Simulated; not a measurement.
# ScNb (P-6m2): convergence test of the plane-wave cutoff

Aim: a convergence test of the plane-wave cutoff, for ScNb (P-6m2), run from a script.

Program: an electronic-structure code through its Python package. Level of theory: DFT PBE, plane waves, PAW. These are calculated values, not measurements.

### Step 1. Starting point

It takes space group P-6m2 (No. 187, hexagonal). The conventional cell has a = 3.066 Å, b = 3.066 Å, c = 5.072 Å, α = 90.00°, β = 90.00°, γ = 120.00°. Sc (site symmetry -6m2) has 6 Sc at 3.07 Å and 6 Nb at 3.09 Å in its first shell of neighbours. Around Nb (site symmetry -6m2) lie 6 Nb at 3.07 Å and 6 Sc at 3.09 Å.

No structure file is read: the coordinates are typed or built in the script.

### Step 2. The code

run_ecut.py reads:

```python
import dft
import matplotlib.pyplot as plt

xtal = (
    dft.Lattice.from_parameters(3.06564436, 3.06564436, 5.072194, alpha=90, beta=90, gamma=120)
    .space_group(187)
    .atom("Sc", (0.0, 0.0, 0.0))
    .atom("Nb", (1 / 3, 2 / 3, 0.5))
)

calc = (
    xtal.calculation()
    .functional("PBE")
    .kpoints(11, 11, 6)
    .occupations("fermi_dirac", width=0.1)
)

rows = []
for value in [250, 350, 450, 550, 650, 750]:
    data = calc.basis(value).run().report
    rows.append((value, data["free_energy_ev"] / len(data["lattice"]["sites"]), data["n_iterations"], data["n_pw"]))

print(" cutoff (eV)   F/atom (eV)    iterations   plane waves")
for row in rows:
    print(f"{str(row[0]):>12s}  {row[1]:12.5f}  {row[2]:12d}  {row[3]:12d}")

for row in rows[:-1]:
    shift = 1000 * (row[1] - rows[-1][1])
    print(f"{row[0]}: {shift:+.2f} meV/atom" + ("  (within 2 meV)" if abs(shift) < 2 else ""))
plt.figure(figsize=(4.5, 3))
plt.plot([str(row[0]) for row in rows], [1000 * (row[1] - rows[-1][1]) for row in rows], "o-")
plt.xlabel("cutoff (eV)")
plt.ylabel("F - F(last) (meV/atom)")
plt.tight_layout()
plt.savefig("ecut.png", dpi=100)
```

### Step 3. The input behind the calls

The package turns the script's settings into the engine's input (first run):

```yaml
crystal:
  lattice:
    a: 3.06564436
    b: 3.06564436
    c: 5.072194
    alpha: 90.0
    beta: 90.0
    gamma: 120.0
  space_group: 187
  atoms:
    - { symbol: Sc, position: [0.0, 0.0, 0.0] }
    - { symbol: Nb, position: [0.3333333333333333, 0.6666666666666666, 0.5] }
basis:
  ecutwfc: 250.0
kpoints:
  mp_grid:
    grid: [11, 11, 6]
hamiltonian:
  xc: pbe
scf:
  occupations:
    method: fermi_dirac
    width: 0.1
```

### Step 4. Running it

On the command line:

```console
$ python run_ecut.py
```

Output:

```text
DeckWarning: basis.ecutwfc = 250 eV is below the records' recommended 420 eV, and the density's cutoff is lower with it unless basis.ecutrho_ratio is high enough to keep the records' density cutoff: compare with a run at a higher cutoff
DeckWarning: basis.ecutwfc = 350 eV is below the records' recommended 420 eV, and the density's cutoff is lower with it unless basis.ecutrho_ratio is high enough to keep the records' density cutoff: compare with a run at a higher cutoff
 cutoff (eV)   F/atom (eV)    iterations   plane waves
         250   -3343.54718             6           373
         350   -3343.86421             6           615
         450   -3343.86606             6           893
         550   -3343.86637             6          1189
         650   -3343.86645             6          1533
         750   -3343.86648             6          1919
250: +319.30 meV/atom
350: +2.27 meV/atom
450: +0.42 meV/atom  (within 2 meV)
550: +0.11 meV/atom  (within 2 meV)
650: +0.03 meV/atom  (within 2 meV)
```

(Warnings from the package without file and line.)

Run time: 6.9 s. Hardware: 1 thread of AMD EPYC 9R45 (Zen 5), shared host; peak memory 0.56 GiB.

### Step 5. Inputs of later runs

The engine's inputs for some of the other runs:

Run 2, against run 1:

```diff
@@ -14 +14 @@
-  ecutwfc: 250.0
+  ecutwfc: 350.0
```

Run 4, against run 1:

```diff
@@ -14 +14 @@
-  ecutwfc: 250.0
+  ecutwfc: 550.0
```

Run 5, against run 1:

```diff
@@ -14 +14 @@
-  ecutwfc: 250.0
+  ecutwfc: 650.0
```

### Step 6. The engine's runs

One row for each of the 6 runs:

```tsv
run	cutoff (eV)	energy from run 6 (meV/atom)	SCF cycles	CPU time (s)
1	250	319.30	6	0.53
2	350	2.27	6	0.62
3	450	0.42	6	0.84
4	550	0.11	6	1
5	650	0.03	6	1.4
6	750	0.00	6	1.6
```

Energies are free energies F = E - TS of the smeared occupations. 

### Step 7. Results

| quantity | value |
| --- | --- |
| runs compared | 6 |
| last run but one, from the last | +0.03 meV/atom |
| within 5 meV/atom of the last run from | 350 |

What this shows: Runs 1, 2: each has a cutoff under the recommended one; the sweep itself shows how far that matters. From 450 eV on it stays within 2 meV an atom of the value at 750 eV; the first row (250 eV) is off by 319.3 meV and the last but one by 0.03 meV. The energy falls steadily, as expected when plane waves are added. Caveats:
- For a metal this k-point mesh is coarse: on a finer one energies can move by several to tens of meV an atom and pressures by half a GPa or more, differences at one mesh by less.
- The structure comes from a database of computed cells and needn't be a stable or known phase.
- Shifts are counted from the last row, which is itself no proven limit.
